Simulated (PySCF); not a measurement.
# From one method to the next for SbH (triplet)

Aim: see what other levels and later steps give for SbH (triplet).

The runs use PySCF 2.14.0; method and basis as typed in the scripts.

3 further runs of the same task are left out: 1 for a known fault of the program, 2 that didn't finish.

### Step 1. The system as given

SbH (triplet): 2 atoms, charge 0, spin multiplicity 3.

Bond lengths: Sb1–H2 1.938 Å.

### Step 2. The base run

File input.py:

```python
from pyscf import gto, scf, mp

mol = gto.M(
    atom='Sb 0 0 0; H 0 0 1.938',
    basis='ano-rcc-vdzp',
    charge=0,
    spin=2,
    symmetry=True,
    verbose=4,
)
mf = scf.UHF(mol)
mf = mf.sfx2c1e()
mf.kernel()
mp.MP2(mf).kernel()
mf.dip_moment()
print('orbital energies (hartree):', [e[max(0, n-3):n+3].round(4) for e, n in zip(mf.mo_energy, mol.nelec)])
```

Command:

```bash
$ OMP_NUM_THREADS=1 python input.py
```

The program printed:

```text
[lines on the frontier levels of each cycle are left out]
PySCF version 2.14.0

[INPUT] verbose = 4
[INPUT] num. atoms = 2
[INPUT] num. electrons = 52
[INPUT] charge = 0
[INPUT] spin (= nelec alpha-beta = 2S) = 2
[INPUT] symmetry True subgroup None
[INPUT] Mole.unit = angstrom
[INPUT] Symbol           X                Y                Z      unit          X                Y                Z       unit  Magmom
[INPUT]  1 Sb     0.000000000000   0.000000000000   0.000000000000 AA    0.000000000000   0.000000000000   0.000000000000 Bohr   0.0
[INPUT]  2 H      0.000000000000   0.000000000000   1.938000000000 AA    0.000000000000   0.000000000000   3.662289229407 Bohr   0.0

nuclear repulsion = 13.9257160768421
point group symmetry = Coov
symmetry origin: [0.         0.         0.07042864]
symmetry axis x: [1. 0. 0.]
symmetry axis y: [0. 1. 0.]
symmetry axis z: [0. 0. 1.]
num. orbitals of irrep A1 = 18
num. orbitals of irrep E1x = 10
num. orbitals of irrep E1y = 10
num. orbitals of irrep E2x = 4
num. orbitals of irrep E2y = 4
num. orbitals of irrep E3x = 1
num. orbitals of irrep E3y = 1
number of shells = 6
number of NR pGTOs = 199
number of NR cGTOs = 48
basis = ano-rcc-vdzp
ecp = {}

******** <class 'pyscf.x2c.sfx2c1e.sfX2C1eSymAdaptedUHF'> ********
method = sfX2C1eSymAdaptedUHF
initial guess = minao
damping factor = 0
level_shift factor = 0
DIIS = <class 'pyscf.scf.diis.CDIIS'>
diis_start_cycle = 1
diis_space = 8
diis_damp = 0
SCF conv_tol = 1e-09
SCF conv_tol_grad = None
SCF max_cycles = 50
direct_scf = True
direct_scf_tol = 1e-13
number electrons alpha = 27  beta = 25

******** <class 'pyscf.x2c.sfx2c1e.SpinFreeX2CHelper'> ********
approx = 1e
xuncontract = 1
Freeze 0 electrons in irreps []
    52 free electrons in irreps A1 E1x E1y E2x E2y E3x E3y
Set gradient conv threshold to 3.16228e-05
init E= -6478.11751391255

cycle= 1 E= -6478.46176933588  delta_E= -0.344  |g|=  0.1  |ddm|= 1.32
cycle= 2 E= -6478.47272655944  delta_E= -0.011  |g|= 0.0417  |ddm|= 0.152
cycle= 3 E= -6478.47416842488  delta_E= -0.00144  |g|= 0.0182  |ddm|= 0.0512
cycle= 4 E= -6478.47461699591  delta_E= -0.000449  |g|= 0.00705  |ddm|= 0.0371
cycle= 5 E= -6478.47474181577  delta_E= -0.000125  |g|= 0.00487  |ddm|= 0.02
cycle= 6 E= -6478.47482598722  delta_E= -8.42e-05  |g|= 0.00346  |ddm|= 0.0198
cycle= 7 E= -6478.47490584899  delta_E= -7.99e-05  |g|= 0.00226  |ddm|= 0.0281
cycle= 8 E= -6478.47496628704  delta_E= -6.04e-05  |g|= 0.000607  |ddm|= 0.0449
cycle= 9 E= -6478.47496962916  delta_E= -3.34e-06  |g|= 0.000119  |ddm|= 0.0121
cycle= 10 E= -6478.47496967743  delta_E= -4.83e-08  |g|= 1.92e-05  |ddm|= 0.00119
cycle= 11 E= -6478.47496967803  delta_E= -6.04e-10  |g|= 3.5e-06  |ddm|= 6.04e-05
Extra cycle  E= -6478.47496967805  delta_E= -1.46e-11  |g|= 1.6e-06  |ddm|= 5.04e-06
converged SCF energy = -6478.47496967805  <S^2> = 2.0329129  2S+1 = 3.0218623

******** <class 'pyscf.mp.ump2.UMP2'> ********
nocc = (np.int64(27), np.int64(25)), nmo = (48, 48)
E(UMP2) = -6478.94714954437  E_corr = -0.4721798663231
E(SCS-UMP2) = -6478.89109360016  E_corr = -0.4161239221146
E_corr(same-spin) = -0.173644520161292
E_corr(oppo-spin) = -0.298535346161808
Dipole moment(X, Y, Z, Debye): -0.00000,  0.00000, -0.57632
orbital energies (hartree): [array([-0.3975, -0.3347, -0.3347,  0.0761,  0.2981,  0.3385]), array([-1.6189, -0.5968, -0.3901,  0.0211,  0.0211,  0.0967])]
```

Wall time 4.9 s (1 thread of Arm Neoverse V1, shared host); peak memory 0.14 GiB.

In short: E(SCF) = -6478.474970 Eh, 11 cycles, E(MP2) − E(SCF) = -0.47218 Eh, ⟨S²⟩ = 2.033, μ = 0.58 D (of the SCF density).

The bond length is a typed value, not an optimised one. The triplet is typed in the script; nothing here shows that it is the ground state.

### Step 3. SCF alone

Edit 1 changes step after the SCF: mp2 → none.

Edit input.py of step 2 so:

```diff
@@ -1,2 +1,2 @@
-from pyscf import gto, scf, mp
+from pyscf import gto, scf
 
@@ -13,3 +13,2 @@
 mf.kernel()
-mp.MP2(mf).kernel()
 mf.dip_moment()
```

Command:

```bash
$ OMP_NUM_THREADS=1 python input.py
```

The program printed:

```text
[lines on the frontier levels of each cycle are left out]
[... 54 set-up lines left out, the same as in an earlier log ...]
init E= -6478.11751391255

cycle= 1 E= -6478.46176933588  delta_E= -0.344  |g|=  0.1  |ddm|= 1.32
cycle= 2 E= -6478.47272655944  delta_E= -0.011  |g|= 0.0417  |ddm|= 0.152
cycle= 3 E= -6478.47416842488  delta_E= -0.00144  |g|= 0.0182  |ddm|= 0.0512
cycle= 4 E= -6478.47461699591  delta_E= -0.000449  |g|= 0.00705  |ddm|= 0.0371
cycle= 5 E= -6478.47474181577  delta_E= -0.000125  |g|= 0.00487  |ddm|= 0.02
cycle= 6 E= -6478.47482598722  delta_E= -8.42e-05  |g|= 0.00346  |ddm|= 0.0198
cycle= 7 E= -6478.47490584899  delta_E= -7.99e-05  |g|= 0.00226  |ddm|= 0.0281
cycle= 8 E= -6478.47496628704  delta_E= -6.04e-05  |g|= 0.000607  |ddm|= 0.0449
cycle= 9 E= -6478.47496962916  delta_E= -3.34e-06  |g|= 0.000119  |ddm|= 0.0121
cycle= 10 E= -6478.47496967743  delta_E= -4.83e-08  |g|= 1.92e-05  |ddm|= 0.00119
cycle= 11 E= -6478.47496967803  delta_E= -6.04e-10  |g|= 3.5e-06  |ddm|= 6.04e-05
Extra cycle  E= -6478.47496967805  delta_E= -1.46e-11  |g|= 1.6e-06  |ddm|= 5.04e-06
converged SCF energy = -6478.47496967805  <S^2> = 2.0329129  2S+1 = 3.0218623
Dipole moment(X, Y, Z, Debye): -0.00000,  0.00000, -0.57632
orbital energies (hartree): [array([-0.3975, -0.3347, -0.3347,  0.0761,  0.2981,  0.3385]), array([-1.6189, -0.5968, -0.3901,  0.0211,  0.0211,  0.0967])]
```

It took 4.6 s on 1 thread of Arm Neoverse V1, shared host.

This run: E(SCF) = -6478.474970 Eh (no change), 11 cycles, ⟨S²⟩ = 2.033, μ = 0.58 D.

### Step 4. O3lyp (UKS)

Edit 2 changes functional: none (Hartree–Fock) → o3lyp; SCF type: UHF → UKS; step after the SCF: mp2 → analyze.

File input.py:

```python
from pyscf import gto, dft

mol = gto.M(
    atom='Sb 0 0 0; H 0 0 1.938',
    basis='ano-rcc-vdzp',
    charge=0,
    spin=2,
    symmetry=True,
    verbose=4,
)
mf = dft.UKS(mol, xc='o3lyp')
mf = mf.sfx2c1e()
mf.kernel()
mf.analyze()
print('orbital energies (hartree):', [e[max(0, n-3):n+3].round(4) for e, n in zip(mf.mo_energy, mol.nelec)])
```

Command:

```bash
$ OMP_NUM_THREADS=1 python input.py
```

The program printed:

```text
[lines on the frontier levels of each cycle are left out]
[... 32 set-up lines left out, the same as in an earlier log ...]
******** <class 'pyscf.x2c.sfx2c1e.sfX2C1eSymAdaptedUKS'> ********
method = sfX2C1eSymAdaptedUKS
[... 13 set-up lines left out, the same as in an earlier log ...]
XC library pyscf.dft.libxc version 7.0.0
    S. Lehtola, C. Steigemann, M. J.T. Oliveira, and M. A.L. Marques.,  SoftwareX 7, 1–5 (2018)
XC functionals = o3lyp
    W.-M. Hoe, A. J. Cohen, and N. C. Handy.,  Chem. Phys. Lett. 341, 319–328 (2001)
    A. J. Cohen and N. C. Handy.,  Mol. Phys. 99, 607 (2001)
radial grids:
    Treutler-Ahlrichs [JCP 102, 346 (1995); DOI:10.1063/1.469408] (M4) radial grids
[... 1 set-up line left out, the same as in an earlier log ...]
becke partition: Becke, JCP 88, 2547 (1988); DOI:10.1063/1.454033
pruning grids: <function nwchem_prune>
grids dens level: 3
symmetrized grids: True
atomic radii adjust function: <function treutler_atomic_radii_adjust>
small_rho_cutoff = 0
[... 7 set-up lines left out, the same as in an earlier log ...]
tot grids = 31768
init E= -6482.68747585348

cycle= 1 E= -6482.8307317098  delta_E= -0.143  |g|= 0.0477  |ddm|= 1.32
cycle= 2 E= -6482.83272346914  delta_E= -0.00199  |g|= 0.0197  |ddm|= 0.102
cycle= 3 E= -6482.83294772803  delta_E= -0.000224  |g|= 0.00688  |ddm|= 0.0361
cycle= 4 E= -6482.83299818384  delta_E= -5.05e-05  |g|= 0.00404  |ddm|= 0.019
cycle= 5 E= -6482.8330102663  delta_E= -1.21e-05  |g|= 0.0014  |ddm|= 0.00732
cycle= 6 E= -6482.83301635315  delta_E= -6.09e-06  |g|= 0.000449  |ddm|= 0.00909
cycle= 7 E= -6482.83301673701  delta_E= -3.84e-07  |g|= 0.000206  |ddm|= 0.0023
cycle= 8 E= -6482.83301679588  delta_E= -5.89e-08  |g|= 1.77e-05  |ddm|= 0.000725
cycle= 9 E= -6482.83301679679  delta_E= -9.15e-10  |g|= 1.53e-06  |ddm|= 0.000127
Extra cycle  E= -6482.83301679679  delta_E=    0  |g|= 1.29e-06  |ddm|= 5e-06
converged SCF energy = -6482.83301679679  <S^2> = 2.0092088  2S+1 = 3.0061329
**** SCF Summaries ****
Total Energy =                       -6482.833016796793345
Nuclear Repulsion Energy =              13.925716076842107
One-electron Energy =                -8929.732596585145075
Two-electron Energy =                 2432.973863711509239
Two-electron Coulomb Energy =         2607.112667456803592
DFT Exchange-Correlation Energy =     -174.138803745294354
TODO: total wave-function symmetry for Coov
alpha occupancy for each irrep:     A1  E1x  E1y  E2x  E2y  E3x  E3y
                                    13    6    6    0    0    0    0
beta  occupancy for each irrep:     A1  E1x  E1y  E2x  E2y  E3x  E3y
                                    13    5    5    0    0    0    0
**** MO energy ****
alpha MO #1 (A1 #1), energy= -1113.06187186605 occ= 1
alpha MO #2 (A1 #2), energy= -169.982820683242 occ= 1
alpha MO #3 (E1x #1), energy= -152.721674765047 occ= 1
alpha MO #4 (E1y #1), energy= -152.721674765047 occ= 1
alpha MO #5 (A1 #3), energy= -152.72111808102 occ= 1
alpha MO #6 (A1 #4), energy= -33.5451689592485 occ= 1
alpha MO #7 (E1x #2), energy= -27.8861794439978 occ= 1
alpha MO #8 (E1y #2), energy= -27.8861794439978 occ= 1
alpha MO #9 (A1 #5), energy= -27.8853163563676 occ= 1
alpha MO #10 (E2x #1), energy= -19.2103671822149 occ= 1
alpha MO #11 (E2y #1), energy= -19.2103671822149 occ= 1
alpha MO #12 (E1x #3), energy= -19.2099098758857 occ= 1
alpha MO #13 (E1y #3), energy= -19.2099098758857 occ= 1
alpha MO #14 (A1 #6), energy= -19.2097529120709 occ= 1
alpha MO #15 (A1 #7), energy= -5.59790727367122 occ= 1
alpha MO #16 (E1x #4), energy= -3.84981914994618 occ= 1
alpha MO #17 (E1y #4), energy= -3.84981914994618 occ= 1
alpha MO #18 (A1 #8), energy= -3.84752322349906 occ= 1
alpha MO #19 (E2x #2), energy= -1.29076719323904 occ= 1
alpha MO #20 (E2y #2), energy= -1.29076719323904 occ= 1
alpha MO #21 (E1x #5), energy= -1.28862741812063 occ= 1
alpha MO #22 (E1y #5), energy= -1.28862741812063 occ= 1
alpha MO #23 (A1 #9), energy= -1.28833184891431 occ= 1
alpha MO #24 (A1 #10), energy= -0.526132481893761 occ= 1
alpha MO #25 (A1 #11), energy= -0.28789398623474 occ= 1
alpha MO #26 (E1x #6), energy= -0.213731158092323 occ= 1
alpha MO #27 (E1y #6), energy= -0.213731158092323 occ= 1
alpha MO #28 (A1 #12), energy= -0.0397587210376598 occ= 0
alpha MO #29 (A1 #13), energy= 0.171158605197712 occ= 0
alpha MO #30 (E1x #7), energy= 0.209441225969725 occ= 0
alpha MO #31 (E1y #7), energy= 0.209441225969725 occ= 0
alpha MO #32 (A1 #14), energy= 0.232413632905101 occ= 0
alpha MO #33 (E1x #8), energy= 0.387698212004302 occ= 0
alpha MO #34 (E1y #8), energy= 0.387698212004302 occ= 0
alpha MO #35 (E2x #3), energy= 0.426891633939982 occ= 0
alpha MO #36 (E2y #3), energy= 0.426891633939982 occ= 0
alpha MO #37 (A1 #15), energy= 0.554152517378633 occ= 0
alpha MO #38 (A1 #16), energy= 0.698824954280562 occ= 0
alpha MO #39 (E1x #9), energy= 0.954712810280829 occ= 0
alpha MO #40 (E1y #9), energy= 0.954712810280829 occ= 0
alpha MO #41 (A1 #17), energy= 1.39193561060456 occ= 0
alpha MO #42 (E3x #1), energy= 1.71012205412005 occ= 0
alpha MO #43 (E3y #1), energy= 1.71012205412005 occ= 0
alpha MO #44 (E2x #4), energy= 1.71190597665503 occ= 0
alpha MO #45 (E2y #4), energy= 1.71190597665503 occ= 0
alpha MO #46 (E1x #10), energy= 1.72868778142225 occ= 0
alpha MO #47 (E1y #10), energy= 1.72868778142225 occ= 0
alpha MO #48 (A1 #18), energy= 1.84800032730008 occ= 0
beta  MO #1 (A1 #1), energy= -1113.06016399564 occ= 1
beta  MO #2 (A1 #2), energy= -169.982346291923 occ= 1
beta  MO #3 (A1 #3), energy= -152.720460679366 occ= 1
beta  MO #4 (E1x #1), energy= -152.720004922747 occ= 1
beta  MO #5 (E1y #1), energy= -152.720004922747 occ= 1
beta  MO #6 (A1 #4), energy= -33.5437352130926 occ= 1
beta  MO #7 (A1 #5), energy= -27.8845440735573 occ= 1
beta  MO #8 (E1x #2), energy= -27.8838652003105 occ= 1
beta  MO #9 (E1y #2), energy= -27.8838652003105 occ= 1
beta  MO #10 (A1 #6), energy= -19.2090020596238 occ= 1
beta  MO #11 (E1x #3), energy= -19.2088983048225 occ= 1
beta  MO #12 (E1y #3), energy= -19.2088983048225 occ= 1
beta  MO #13 (E2x #1), energy= -19.2085674404026 occ= 1
beta  MO #14 (E2y #1), energy= -19.2085674404026 occ= 1
beta  MO #15 (A1 #7), energy= -5.59502041800345 occ= 1
beta  MO #16 (A1 #8), energy= -3.84668576406996 occ= 1
beta  MO #17 (E1x #4), energy= -3.84582307218365 occ= 1
beta  MO #18 (E1y #4), energy= -3.84582307218365 occ= 1
beta  MO #19 (A1 #9), energy= -1.28473628463752 occ= 1
beta  MO #20 (E1x #5), energy= -1.28397045533767 occ= 1
beta  MO #21 (E1y #5), energy= -1.28397045533767 occ= 1
beta  MO #22 (E2x #2), energy= -1.28293833663448 occ= 1
beta  MO #23 (E2y #2), energy= -1.28293833663448 occ= 1
beta  MO #24 (A1 #10), energy= -0.468231679109029 occ= 1
beta  MO #25 (A1 #11), energy= -0.275620191161409 occ= 1
beta  MO #26 (E1x #6), energy= -0.11720368165029 occ= 0
beta  MO #27 (E1y #6), energy= -0.11720368165029 occ= 0
beta  MO #28 (A1 #12), energy= -0.0240882302748944 occ= 0
beta  MO #29 (A1 #13), energy= 0.171745126844197 occ= 0
beta  MO #30 (E1x #7), energy= 0.226711186873512 occ= 0
beta  MO #31 (E1y #7), energy= 0.226711186873512 occ= 0
beta  MO #32 (A1 #14), energy= 0.238924994724088 occ= 0
beta  MO #33 (E1x #8), energy= 0.424618163080791 occ= 0
beta  MO #34 (E1y #8), energy= 0.424618163080791 occ= 0
beta  MO #35 (E2x #3), energy= 0.500191222759273 occ= 0
beta  MO #36 (E2y #3), energy= 0.500191222759273 occ= 0
beta  MO #37 (A1 #15), energy= 0.580799740990051 occ= 0
beta  MO #38 (A1 #16), energy= 0.713762687293593 occ= 0
beta  MO #39 (E1x #9), energy= 0.958577946648294 occ= 0
beta  MO #40 (E1y #9), energy= 0.958577946648294 occ= 0
beta  MO #41 (A1 #17), energy= 1.39677618379842 occ= 0
beta  MO #42 (E2x #4), energy= 1.71862625125025 occ= 0
beta  MO #43 (E2y #4), energy= 1.71862625125025 occ= 0
beta  MO #44 (E3x #1), energy= 1.71959160972266 occ= 0
beta  MO #45 (E3y #1), energy= 1.71959160972266 occ= 0
beta  MO #46 (E1x #10), energy= 1.73321522297823 occ= 0
beta  MO #47 (E1y #10), energy= 1.73321522297823 occ= 0
beta  MO #48 (A1 #18), energy= 1.84885791851786 occ= 0
 ** Mulliken pop alpha/beta on meta-lowdin orthogonal AOs **
 ** Mulliken pop       alpha | beta **
pop of  0 Sb 1s        1.00000 | 1.00000
pop of  0 Sb 2s        1.00000 | 1.00000
pop of  0 Sb 3s        0.99999 | 1.00000
pop of  0 Sb 4s        0.99999 | 0.99999
pop of  0 Sb 5s        0.97056 | 0.96032
pop of  0 Sb 6s        0.00106 | 0.00239
pop of  0 Sb 2px       1.00000 | 1.00000
pop of  0 Sb 2py       1.00000 | 1.00000
pop of  0 Sb 2pz       1.00000 | 1.00000
pop of  0 Sb 3px       1.00000 | 1.00000
pop of  0 Sb 3py       1.00000 | 1.00000
pop of  0 Sb 3pz       1.00000 | 1.00000
pop of  0 Sb 4px       1.00000 | 0.99999
pop of  0 Sb 4py       1.00000 | 0.99999
pop of  0 Sb 4pz       1.00000 | 0.99999
pop of  0 Sb 5px       0.99933 | 0.00001
pop of  0 Sb 5py       0.99933 | 0.00001
pop of  0 Sb 5pz       0.54143 | 0.46692
pop of  0 Sb 6px       0.00045 | 0.00001
pop of  0 Sb 6py       0.00045 | 0.00001
pop of  0 Sb 6pz       0.00266 | 0.00198
pop of  0 Sb 3dxy      1.00000 | 1.00000
pop of  0 Sb 3dyz      1.00000 | 1.00000
pop of  0 Sb 3dz^2     1.00000 | 1.00000
pop of  0 Sb 3dxz      1.00000 | 1.00000
pop of  0 Sb 3dx2-y2    1.00000 | 1.00000
pop of  0 Sb 4dxy      0.99995 | 0.99998
pop of  0 Sb 4dyz      0.99996 | 0.99999
pop of  0 Sb 4dz^2     0.99991 | 0.99996
pop of  0 Sb 4dxz      0.99996 | 0.99999
pop of  0 Sb 4dx2-y2    0.99995 | 0.99998
pop of  0 Sb 5dxy      0.00005 | 0.00001
pop of  0 Sb 5dyz      0.00010 | 0.00000
pop of  0 Sb 5dz^2     0.00278 | 0.00242
pop of  0 Sb 5dxz      0.00010 | 0.00000
pop of  0 Sb 5dx2-y2    0.00005 | 0.00001
pop of  0 Sb 4f-3      0.00000 | 0.00000
pop of  0 Sb 4f-2      0.00000 | 0.00000
pop of  0 Sb 4f-1      0.00000 | 0.00000
pop of  0 Sb 4f+0      0.00005 | 0.00010
pop of  0 Sb 4f+1      0.00000 | 0.00000
pop of  0 Sb 4f+2      0.00000 | 0.00000
pop of  0 Sb 4f+3      0.00000 | 0.00000
pop of  1 H 1s        0.47977 | 0.56420
pop of  1 H 2s        0.00093 | 0.00093
pop of  1 H 2px       0.00015 | 0.00000
pop of  1 H 2py       0.00015 | 0.00000
pop of  1 H 2pz       0.00087 | 0.00083
In total            27.00000 | 25.00000
 ** Mulliken atomic charges   ( Nelec_alpha | Nelec_beta ) **
charge of  0Sb =      0.04783  (    26.51813     24.43404 )
charge of  1H =     -0.04783  (     0.48187      0.56596 )
Dipole moment(X, Y, Z, Debye): -0.00000,  0.00000, -0.69550
orbital energies (hartree): [array([-0.2879, -0.2137, -0.2137, -0.0398,  0.1712,  0.2094]), array([-1.2829, -0.4682, -0.2756, -0.1172, -0.1172, -0.0241])]
```

It took 6.7 s on 1 thread of Arm Neoverse V1, shared host; peak memory 0.19 GiB.

Result: E(SCF) = -6482.833017 Eh, 9 cycles, ⟨S²⟩ = 2.009, μ = 0.70 D.

(Part 1 of 2 ends here.)
